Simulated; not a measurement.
# SnO₂: a line through an energy map

One line of a two-coordinate grid on SnO₂ (P4_2/mnm, No. 136; 6 atoms in the cell): strain +e along z and -e/2 along x and y is varied, at amplitude of mode 4 (110 cm⁻¹) = 0.168 Å.

Method: DFT PBE, scalar-relativistic, plane waves, PAW.

15 further runs of the same task are left out: 15 set aside as unsound or not needed. Runs told in other sessions of the task aren't counted.

**1. The starting structure**

The structure is tetragonal, space group P4_2/mnm (No. 136). The conventional cell has a = 4.828 Å, b = 4.828 Å, c = 3.238 Å, α = 90.00°, β = 90.00°, γ = 90.00°. Sn (site symmetry mmm) is surrounded by 6 O at 2.09 Å. O (site symmetry m2m) has 3 Sn at 2.09 Å in its first shell of neighbours.

As a file:

```cif
data_structure
_symmetry_space_group_name_H-M 'P4_2/mnm'
_symmetry_Int_Tables_number 136
_cell_length_a 4.8278
_cell_length_b 4.8278
_cell_length_c 3.2379
_cell_angle_alpha 90.000
_cell_angle_beta 90.000
_cell_angle_gamma 90.000
_cell_volume 75.47
loop_
_atom_site_label
_atom_site_type_symbol
_atom_site_symmetry_multiplicity
_atom_site_Wyckoff_symbol
_atom_site_fract_x
_atom_site_fract_y
_atom_site_fract_z
_atom_site_occupancy
Sn1 Sn 2 a 0.50000 0.50000 0.50000 1
O1 O 4 f 0.30660 0.30660 0.00000 1
```

It goes back to an entry of the Materials Project, which need not be the stable form.

It is the result of an earlier relaxation at this level (volume 12.58 Å³/atom; gap on the mesh: 0.68 eV).

**2. The scan**

The energy is mapped over a normal mode and a strain (zone-centre modes of the cell shown) (x along [1 0 0], y along [0 1 0], z along [0 0 1] of the conventional cell).

The axes are (1) amplitude of mode 4 (110 cm⁻¹), largest displacement in the unstrained cell: 7 values from −0.252 Å; (2) strain +e along z and -e/2 along x and y: 7 values from −7.00 %.

Nothing else is relaxed (the pattern is fixed in fractional coordinates). Energies count from the relaxed high-symmetry cell. Points are written as (first, second).

The modes come from a phonon run on the reference cell, made beforehand.

Displacement patterns for an amplitude of 1 (Å):

| atom | x1 | y1 | z1 |
| --- | --- | --- | --- |
| Sn1 | 0.000 | 0.000 | 0.000 |
| Sn2 | 0.000 | 0.000 | 0.000 |
| O3 | 0.707 | -0.707 | 0.000 |
| O4 | 0.707 | 0.707 | 0.000 |
| O5 | -0.707 | -0.707 | 0.000 |
| O6 | -0.707 | 0.707 | 0.000 |

**3. Point (0.168 Å, −7.00 %)**

Contents of input.yaml:

```yaml
crystal:
  lattice:
    - [4.9967660549, 0.0, 0.0]
    - [0.0, 4.996780218, 0.0]
    - [0.0, 0.0, 3.0112483655]
  atoms:
    - { symbol: Sn, position: [0.5, 0.5, 0.5] }
    - { symbol: Sn, position: [0.0, 0.0, 0.0] }
    - { symbol: O, position: [0.331180208, 0.2820256502, 0.0] }
    - { symbol: O, position: [0.831180208, 0.2179743498, 0.5] }
    - { symbol: O, position: [0.168819792, 0.7820256502, 0.5] }
    - { symbol: O, position: [0.668819792, 0.7179743498, 0.0] }
basis:
  ecutwfc: 520.0
kpoints:
  mp_grid: { grid: [6, 6, 8] }
hamiltonian:
  xc: pbe
  pseudopotentials: { kind: paw, paw: { folder: soft_1 } }
scf:
  occupations: { method: gaussian, width: 0.05 }
output:
  forces: true
  stress: true
  eigenvalues: true
  write_density: true
  write_potential: true
  elf: true
  volumetric_format: npy
```

Command:

```sh
$ dft run input.yaml --threads 2 --pin off --max-ram 4096MiB --backend cpu --events-out ev --progress --plain --runs-dir out
```

What it wrote (excerpt; [...] marks lines left out):

```text
Warning: RAYON_NUM_THREADS=2 ignored (pool sized by the plan → 2); use --threads N
[...]
Pseudopotentials: kind: paw
Pseudopotential: Sn, paw, valence charge 14, recommended cutoff 420 eV (normal), <dir>
Pseudopotential: O, paw, valence charge 6, recommended cutoff 420 eV (normal), <dir>
Functional definition: PBE
[...]
Crystal: 6 atoms, lattice volume = 75.184 Å³
Basis set: ecut = 520 eV, 2055 PW (Γ), exchange–correlation on 80×80×48 points (8 copies of the dense FFT grid, shifted against one another)
Bands: 32, of which v1, the nominal top of the filled ones, is band 26 counted from 1 (25 counted from 0)
Symmetry: 8 space group operations
Space group: Pnnm (ITA 58), of the structure as read, at distance tolerance 4.2e-5 Å
k-points: 80 of 288
[...]
SCF iter   1: F=—  HF=-14318.416908 eV  |F-HF|=—  |Δ(HF+E_count)|=         —  Δρ=7.48e-2  dr2=3.25e0  ethr=3.10e-3  ⟨swp⟩=6.1  Hψ=12399  notcnv=0  defer=3
[...]
SCF iter   8: F=-14317.718809 eV  HF=-14317.718809 eV  |F-HF|=5.03e-9  |Δ(HF+E_count)|=   1.51e-7  Δρ=2.23e-6  dr2=3.69e-9  ethr=1.92e-10  ⟨swp⟩=16.1  Hψ=20038  notcnv=0
[...]
SCF converged after 8 iterations
Free energy (F): -14317.718809 eV
[...]
E sigma→0 (E₀):  -14317.718809 eV
Fermi energy:    9.259794 eV
[...]
--- Forces (eV/Å), atoms counted from 1 ---
  atom   1  Sn     0.00000000     0.00000000     0.00000000
  atom   2  Sn    -0.00000000     0.00000000     0.00000000
  atom   3  O     -0.18389515     0.00530949     0.00000000
  atom   4  O     -0.18389515    -0.00530949    -0.00000000
  atom   5  O      0.18389515     0.00530949     0.00000000
  atom   6  O      0.18389515    -0.00530949    -0.00000000
[...]
--- Stress (GPa, compression-positive) ---
       -1.974337       0.000000       0.000000
        0.000000      -4.531977       0.000000
        0.000000       0.000000      21.530750
  P = ⅓ Tr σ = 5.0081 GPa (50.081 kbar)
--- Band table (eV; the first three rows and the last of 80) ---
[...]
```

Wall time 20 s (2 threads of Arm Neoverse N1, shared host); peak memory 0.47 GiB.

Density in a lattice plane of the grid's cell (edges 5.00 and 5.00 Å, at 0.000 of the third edge), which holds Sn and O.

Ten even steps from ' ' (0.02 e/Å³) to '@' (12.95 e/Å³):
```
%%**==::                                  ::==**
==--::..                                  ..::--
....                            ....          ..
                            ..::--::..          
                          ..::==++==::..        
                          ..::==**++--..        
                            ..------::          
                              ......            
                                                
                                                
                                                
              ......                            
            ::------..                          
          ..--++**==::..                        
          ..::==++==::..                        
            ..::--::..                          
....          ....                            ..
==--::..                                  ..::--
%%**==::                                  ::==**
@@%%++::                                  ::++%%
```
Columns run along the first of these edges and rows up along the second, over one cell in 24 and 20 even steps from the bottom left corner. Atoms in the plane (fractional): Sn at (0.00, 0.00), O at (0.33, 0.28), O at (0.67, 0.72).

ELF in the same plane.

Ten even steps from '0' (0.00) to '9' (0.86):
```
000121100000023333222100
001221100001357876532210
122211000003689999863222
221110000014899999986211
111100000025899756898421
000000000025798546898521
000000000013688778998520
000000000012468899997410
000000111111235678765200
000013444321112344431000
000256787653211111100000
001479999886421000000000
002589987788631000000000
012589864589752000000000
112489865799852000000111
211268999999841000001112
122236899998630000011222
001223567875310000112210
000122233332000000112100
000121110000000001112100
```
Columns run along the first of these edges and rows up along the second, over one cell in 24 and 20 even steps from the bottom left corner. Atoms in the plane (fractional): Sn at (0.00, 0.00), O at (0.33, 0.28), O at (0.67, 0.72).

Both are smooth fields of the valence electrons: close to the nuclei they are not physical.

Maxima of ELF outside the ion cores: 0.87 beside O, off the lines to its neighbours, 0.7 Å from O.

That is 0.444 eV from the zero.

**4. Grid point (0.168 Å, −4.67 %)**

Changes to input.yaml since step 3:

```diff
@@ -2,5 +2,5 @@
   lattice:
-    - [4.9967660549, 0.0, 0.0]
-    - [0.0, 4.996780218, 0.0]
-    - [0.0, 0.0, 3.0112483655]
+    - [4.9405222631, 0.0, 0.0]
+    - [0.0, 4.9405362667, 0.0]
+    - [0.0, 0.0, 3.0866914697]
   atoms:
```

Command:

```sh
$ dft run input.yaml --threads 2 --pin off --max-ram 4096MiB --backend cpu --events-out ev --progress --plain --runs-dir out
```

What it wrote:

```text
Warning: RAYON_NUM_THREADS=2 ignored (pool sized by the plan → 2); use --threads N
Engine: dft, aarch64-unknown-linux-gnu
[... 4 set-up lines as earlier in the session ...]
  parameter kappa = 0.804
  parameter beta = 0.06672455060314922
  exchange = pbe_x(kappa = kappa, mu = beta*pi^2/3)
  correlation = pbe_c(beta = beta)
Crystal: 6 atoms, lattice volume = 75.343 Å³
Basis set: ecut = 520 eV, 2047 PW (Γ), exchange–correlation on 80×80×48 points (8 copies of the dense FFT grid, shifted against one another)
Bands: 32, of which v1, the nominal top of the filled ones, is band 26 counted from 1 (25 counted from 0)
[... 2 set-up lines as earlier in the session ...]
k-points: 80 of 288
Non-local potential: Sn, projectors of the file, l = 0: 2, l = 1: 2, l = 2: 2, l = 3: 1
Non-local potential: O, projectors of the file, l = 0: 2, l = 1: 2, l = 2: 1
PAW form: soft (Blöchl's): semilocal exchange-correlation on the pseudo side does not see the compensation charge
PAW one-centre angular grid: Sn, 590 points (default); XC on 64 Gauss nodes
PAW one-centre angular grid: O, 110 points (default); XC on 64 Gauss nodes
Initial density: superposition of atomic densities (chi_scale 0.1, normalization cell, long waves kept (reshape's long-wave potential 0.01 eV rms))
Initial wavefunctions: pseudopotential atomic-orbital guess
Functional: x = pbe(κ = 0.804, μ = 0.2195149727645171), c = pbe(β = 0.06672455060314922)
SCF iter   1: F=—  HF=-14318.631092 eV  |F-HF|=—  |Δ(HF+E_count)|=         —  Δρ=7.43e-2  dr2=3.20e0  ethr=3.10e-3  ⟨swp⟩=6.0  Hψ=12339  notcnv=0  defer=2
preconditioner: auto → Resta (q_TF=auto, 2.565 Å⁻¹)  ε∞=3.4  [insulator: Δε(μ)=1.506 eV  Ē_g=19.745 eV  σ=0.050 eV  W_gap=1.00  n_scr=22 (ndim 8)  ℏωp=30.8 eV  f_vac=0.002  D(μ)=0.00/eV (n_scr^D=0)  ε∞_Penn≈3.4]
SCF iter   2: F=—  HF=-14318.051673 eV  |F-HF|=—  |Δ(HF+E_count)|=   5.79e-1  Δρ=3.71e-2  dr2=7.93e-1  ethr=3.10e-3  ⟨swp⟩=3.0  Hψ=5614  notcnv=0  defer=146
SCF iter   3: F=—  HF=-14317.940414 eV  |F-HF|=—  |Δ(HF+E_count)|=   1.11e-1  Δρ=6.10e-3  dr2=2.31e-2  ethr=1.53e-3  ⟨swp⟩=2.8  Hψ=4552  notcnv=0  defer=146
SCF iter   4: F=—  HF=-14317.948512 eV  |F-HF|=—  |Δ(HF+E_count)|=   8.10e-3  Δρ=1.01e-3  dr2=5.47e-4  ethr=4.45e-5  ⟨swp⟩=2.5  Hψ=4167  notcnv=0  defer=146
SCF iter   5: F=—  HF=-14317.949553 eV  |F-HF|=—  |Δ(HF+E_count)|=   1.04e-3  Δρ=1.64e-4  dr2=3.09e-5  ethr=1.05e-6  ⟨swp⟩=2.1  Hψ=3748  notcnv=0  defer=146
SCF iter   6: F=—  HF=-14317.949591 eV  |F-HF|=—  |Δ(HF+E_count)|=   3.76e-5  Δρ=5.98e-5  dr2=2.47e-6  ethr=5.95e-8  ⟨swp⟩=2.0  Hψ=4461  notcnv=0  defer=146
SCF iter   7: F=—  HF=-14317.949592 eV  |F-HF|=—  |Δ(HF+E_count)|=   1.36e-6  Δρ=1.26e-5  dr2=1.33e-7  ethr=4.76e-9  ⟨swp⟩=2.0  Hψ=4470  notcnv=0  defer=146
SCF iter   8: F=-14317.949593 eV  HF=-14317.949593 eV  |F-HF|=5.12e-9  |Δ(HF+E_count)|=   1.39e-7  Δρ=2.18e-6  dr2=3.56e-9  ethr=1.92e-10  ⟨swp⟩=15.8  Hψ=20197  notcnv=0
SCF 1 converged in 8 iterations: F = -14317.949593 eV  dr2 = 3.56e-9
SCF converged after 8 iterations
Free energy (F): -14317.949593 eV
Harris-Foulkes:  -14317.949593 eV  (|F-HF|=5.12e-9)
Internal energy: -14317.949593 eV  (E = F + TS)
E sigma→0 (E₀):  -14317.949593 eV
Fermi energy:    9.188740 eV
--- Per-component energies (eV) ---
  E_band       = -153.996953
  E_kinetic    = 1014.323141
  E_local      = -3302.789939  (includes V_loc(G=0)·N_el)
  E_nonlocal   = 500.890486
  E_hartree    = 1494.940567
  E_xc         = -535.281984
  E_vxc        = -523.126038  (∫ρ·V_xc dr)
  E_paw        = -9399.397514  (= ΣΔE_a)
  E_vpaw       = -833.176860  (= ΣTr[D̂ρ^β])
  E_aug_tail   = 0.001020  (compensation charges beyond the density's cutoff)
  E_ewald      = -4090.635369
  E_smearing   = -0.000000  (= −TS)
  E_closure    = -0.000000  (closes the sum)
  Σ components = -14317.949593   (vs F -14317.949593, Δ=0.00e0)
--- Forces (eV/Å), atoms counted from 1 ---
  atom   1  Sn    -0.00000000     0.00000000    -0.00000000
  atom   2  Sn     0.00000000     0.00000000     0.00000000
  atom   3  O     -0.13679110     0.06539746     0.00000000
  atom   4  O     -0.13679110    -0.06539746    -0.00000000
  atom   5  O      0.13679110     0.06539746     0.00000000
  atom   6  O      0.13679110    -0.06539746    -0.00000000
  max |Σ_I F_I| component: 5.55e-17 eV/Å
--- Stress (GPa, compression-positive) ---
       -1.559433       0.000000       0.000000
        0.000000      -3.951722       0.000000
        0.000000       0.000000      12.815011
  P = ⅓ Tr σ = 2.4346 GPa (24.346 kbar)
--- Band table (eV; the first three rows and the last of 80) ---
  k-point 0: bands = ["-12.3067", "-11.7639", "-11.4144", "-11.3689", "-11.3641", "-11.2745", "-11.2540", "-11.2097", "-11.2048", "-11.2039", "-9.8897", "-8.3536", "-8.1978", "-6.8726", "0.7491", "4.2874", "5.0225", "5.4682", "5.8309", "6.4763", "6.9409", "7.6680", "7.7933", "7.8755", "8.0984", "8.6103", "9.7621", "14.9789", "15.2336", "15.4283", "19.1184", "19.1354"]
  k-point 1: bands = ["-12.2242", "-11.6678", "-11.5277", "-11.5264", "-11.3841", "-11.2683", "-11.2564", "-11.2293", "-11.2260", "-11.2088", "-9.8119", "-8.0870", "-7.9462", "-6.9529", "0.7780", "4.4640", "5.1555", "5.2047", "5.9241", "5.9446", "6.3567", "7.0405", "7.2072", "7.9686", "8.1205", "8.5691", "10.6825", "15.2286", "15.8749", "16.0497", "18.3340", "19.1734"]
  k-point 2: bands = ["-12.0118", "-11.8547", "-11.8505", "-11.4639", "-11.3037", "-11.2765", "-11.2734", "-11.2594", "-11.2515", "-11.2067", "-9.5471", "-7.5002", "-7.3927", "-7.2178", "0.8853", "4.3288", "4.7589", "4.9380", "5.3845", "5.9221", "5.9671", "6.2363", "6.2520", "7.9678", "8.0017", "8.2879", "12.1618", "15.4574", "17.2532", "17.3235", "17.4153", "19.2449"]
  k-point 79: bands = ["-12.2272", "-12.2272", "-11.5522", "-11.5522", "-11.3399", "-11.3399", "-11.2172", "-11.2172", "-11.1346", "-11.1346", "-8.2380", "-8.2380", "-6.7640", "-6.7640", "1.1757", "1.1757", "3.9641", "3.9641", "6.0434", "6.0434", "6.2818", "6.2818", "7.7836", "7.7836", "7.9681", "7.9681", "13.0508", "13.0508", "17.3218", "17.3218", "19.0960", "19.0960"]
```

Wall time 20 s (2 threads of Arm Neoverse N1, shared host); peak memory 0.47 GiB.

Density in a lattice plane of the grid's cell (edges 4.94 and 4.94 Å, at 0.000 of the third edge), which holds Sn and O.

Ten even steps from ' ' (0.02 e/Å³) to '@' (12.95 e/Å³):
```
%%**==::                                  ::==##
==--::..                                  ..::--
....                          ......          ..
                            ..::--::..          
                          ..::==++==::..        
                          ..::==**++--..        
                            ..------::          
                              ......            
                                                
                                                
                                                
              ......                            
            ::------..                          
          ..--++**==::..                        
          ..::==++==::..                        
            ..::--::..                          
....          ......                          ..
==--::..                                  ..::--
%%##==::                                  ::==**
@@%%++::                                  ::++%%
```
Columns run along the first of these edges and rows up along the second, over one cell in 24 and 20 even steps from the bottom left corner. Atoms in the plane (fractional): Sn at (0.00, 0.00), O at (0.33, 0.28), O at (0.67, 0.72).

ELF in the same plane.

Ten even steps from ' ' (0.00) to '@' (0.86):
```
      ..::....            ::--====--::::::..    
    ..::::....        ..--**##%%%%##++--::::..  
..::::::....        ..--**%%@@@@@@@@%%**--::::::
::::......          ..++%%@@@@@@@@@@@@@@**::::::
........            ::++%%@@@@##++**%%@@%%==::..
                    ::++##@@%%++==**%%@@%%**::..
                    ..--**%%%%####%%@@@@%%**::  
                    ..::==**%%%%@@@@@@@@##++::  
            ............::--++##%%%%%%##++::..  
        ::--==++==--::......::--==++==--::      
    ..::++##%%%%%%##++--::............          
    ::++##@@@@@@@@%%%%**==::..                  
    ::**%%@@@@%%####%%%%**--..                  
  ..::**%%@@%%**==++%%@@##++::                  
....::==%%@@%%**++##@@@@%%++::            ......
::::::::**@@@@@@@@@@@@@@%%++..          ......::
..::::::--**%%@@@@@@@@%%**--..        ....::::::
    ..::::--++##%%%%##**--..        ....::::..  
      ..::::::--====--::            ....::..    
      ..::::......              ......::::..    
```
Columns run along the first of these edges and rows up along the second, over one cell in 24 and 20 even steps from the bottom left corner. Atoms in the plane (fractional): Sn at (0.00, 0.00), O at (0.33, 0.28), O at (0.67, 0.72).

Both are smooth fields of the valence electrons: close to the nuclei they are not physical.

Maxima of ELF outside the ion cores: 0.87 beside O, off the lines to its neighbours, 0.7 Å from O.

Energy on the map's scale: 0.213 eV.

**5. Point (0.168 Å, −2.33 %)**

Changes to input.yaml since step 4:

```diff
@@ -2,5 +2,5 @@
   lattice:
-    - [4.9405222631, 0.0, 0.0]
-    - [0.0, 4.9405362667, 0.0]
-    - [0.0, 0.0, 3.0866914697]
+    - [4.8840370816, 0.0, 0.0]
+    - [0.0, 4.8840509251, 0.0]
+    - [0.0, 0.0, 3.1624583641]
   atoms:
@@ -25,5 +25 @@
   eigenvalues: true
-  write_density: true
-  write_potential: true
-  elf: true
-  volumetric_format: npy
```

Command:

```sh
$ dft run input.yaml --threads 2 --pin off --max-ram 4096MiB --backend cpu --events-out ev --progress --plain --runs-dir out
```

What it wrote (excerpt; [...] marks lines left out):

```text
Warning: RAYON_NUM_THREADS=2 ignored (pool sized by the plan → 2); use --threads N
[...]
[... 4 set-up lines as earlier in the session ...]
[...]
Crystal: 6 atoms, lattice volume = 75.437 Å³
Basis set: ecut = 520 eV, 2007 PW (Γ), exchange–correlation on 80×80×48 points (8 copies of the dense FFT grid, shifted against one another)
Bands: 32, of which v1, the nominal top of the filled ones, is band 26 counted from 1 (25 counted from 0)
[... 2 set-up lines as earlier in the session ...]
k-points: 80 of 288
[...]
SCF iter   1: F=—  HF=-14318.748390 eV  |F-HF|=—  |Δ(HF+E_count)|=         —  Δρ=7.39e-2  dr2=3.17e0  ethr=3.10e-3  ⟨swp⟩=6.0  Hψ=12363  notcnv=0  defer=3
[...]
SCF iter   8: F=-14318.077843 eV  HF=-14318.077843 eV  |F-HF|=4.85e-9  |Δ(HF+E_count)|=   1.24e-7  Δρ=2.10e-6  dr2=3.27e-9  ethr=1.92e-10  ⟨swp⟩=10.6  Hψ=11275  notcnv=0
[...]
SCF converged after 8 iterations
Free energy (F): -14318.077843 eV
[...]
E sigma→0 (E₀):  -14318.077843 eV
Fermi energy:    9.127055 eV
[...]
--- Forces (eV/Å), atoms counted from 1 ---
  atom   1  Sn     0.00000000     0.00000000     0.00000000
  atom   2  Sn     0.00000000     0.00000000     0.00000000
  atom   3  O     -0.09787429     0.11440507     0.00000000
  atom   4  O     -0.09787429    -0.11440507     0.00000000
  atom   5  O      0.09787429     0.11440507    -0.00000000
  atom   6  O      0.09787429    -0.11440507    -0.00000000
[...]
--- Stress (GPa, compression-positive) ---
       -0.945850      -0.000000       0.000000
       -0.000000      -3.084613       0.000000
        0.000000       0.000000       5.266568
  P = ⅓ Tr σ = 0.4120 GPa (4.120 kbar)
--- Band table (eV; the first three rows and the last of 80) ---
[...]
```

Run time: 15 s. Hardware: 2 threads of Arm Neoverse N1, shared host; peak memory 0.46 GiB.

Energy on the map's scale: 0.085 eV.

**6. Variant: ecutwfc 51.4 Ry, n_extra_bands 2, spin_polarized true**

Changes to input.yaml since step 5:

```diff
@@ -13,3 +13,3 @@
 basis:
-  ecutwfc: 520.0
+  ecutwfc: "51.4 Ry"
 kpoints:
@@ -21,5 +21,8 @@
   occupations: { method: gaussian, width: 0.05 }
+  n_extra_bands: 2
 output:
   forces: true
+  eigenvalues: true
   stress: true
-  eigenvalues: true
+magnetization:
+  spin_polarized: true
```

Command:

```sh
$ dft run input.yaml --threads 2 --pin off --max-ram 4096MiB --backend cpu --events-out ev --progress --plain --runs-dir out
```

What it wrote (excerpt; [...] marks lines left out):

```text
Warning: RAYON_NUM_THREADS=2 ignored (pool sized by the plan → 2); use --threads N
scf.n_extra_bands = 2 over 26 filled bands (N_el = 52.0): the run solves 28 bands
[...]
[... 4 set-up lines as earlier in the session ...]
[...]
Crystal: 6 atoms, lattice volume = 75.437 Å³
Basis set: ecut = 699.3326265218916 eV, 3185 PW (Γ), exchange–correlation on 90×90×60 points (8 copies of the dense FFT grid, shifted against one another)
Bands: 28, of which v1, the nominal top of the filled ones, is band 26 counted from 1 (25 counted from 0)
[... 2 set-up lines as earlier in the session ...]
k-points: 80 of 288
[...]
Spin contamination: 0.0000 ħ² per cell (⟨S²⟩ above its minimum at these occupations)
Per-site moments (μB) at R_I (Å): [(0.0, 0.8567190034883814), (0.0, 0.8567190034883815), (0.0, 0.8567190034883815), (0.0, 0.8567190034883815), (0.0, 0.8567190034883815), (0.0, 0.8567190034883814)]
Free energy (F): -14318.081057 eV
[...]
E sigma→0 (E₀):  -14318.081057 eV
Fermi energy:    9.126772 eV
[...]
--- Forces (eV/Å), atoms counted from 1 ---
  atom   1  Sn     0.00000000     0.00000000     0.00000000
  atom   2  Sn     0.00000000    -0.00000000     0.00000000
  atom   3  O     -0.09748520     0.11479705     0.00000000
  atom   4  O     -0.09748520    -0.11479705     0.00000000
  atom   5  O      0.09748520     0.11479705    -0.00000000
  atom   6  O      0.09748520    -0.11479705    -0.00000000
[...]
--- Stress (GPa, compression-positive) ---
       -0.951506      -0.000000       0.000000
       -0.000000      -3.091408       0.000000
        0.000000       0.000000       5.255411
  P = ⅓ Tr σ = 0.4042 GPa (4.042 kbar)
--- Band table (eV; the first three rows and the last of 160) ---
[... band rows left out ...]
[...]
```

Run time: 36 s. Hardware: 2 threads of Arm Neoverse N1, shared host; peak memory 0.69 GiB.

| run | ending | energy change | pressure (GPa) | gap (eV) | force (eV/Å) | cycles | time |
| --- | --- | --- | --- | --- | --- | --- | --- |
| step 5 | converged | 0 | 0.4 | 1.02 | 0.15 | 8 | 15 s |
| variant | converged | -0.5 meV/atom | 0.4 | 1.02 | 0.15 | 11 | 36 s |

Changing the cutoff, band count and spin polarisation moves the energy by -0.5 meV/atom. The moments died out, so spin adds nothing to this shift. Cost: 11 SCF cycles against 8, 36 s against 15 s.

(Continued in part 2 of 2.)
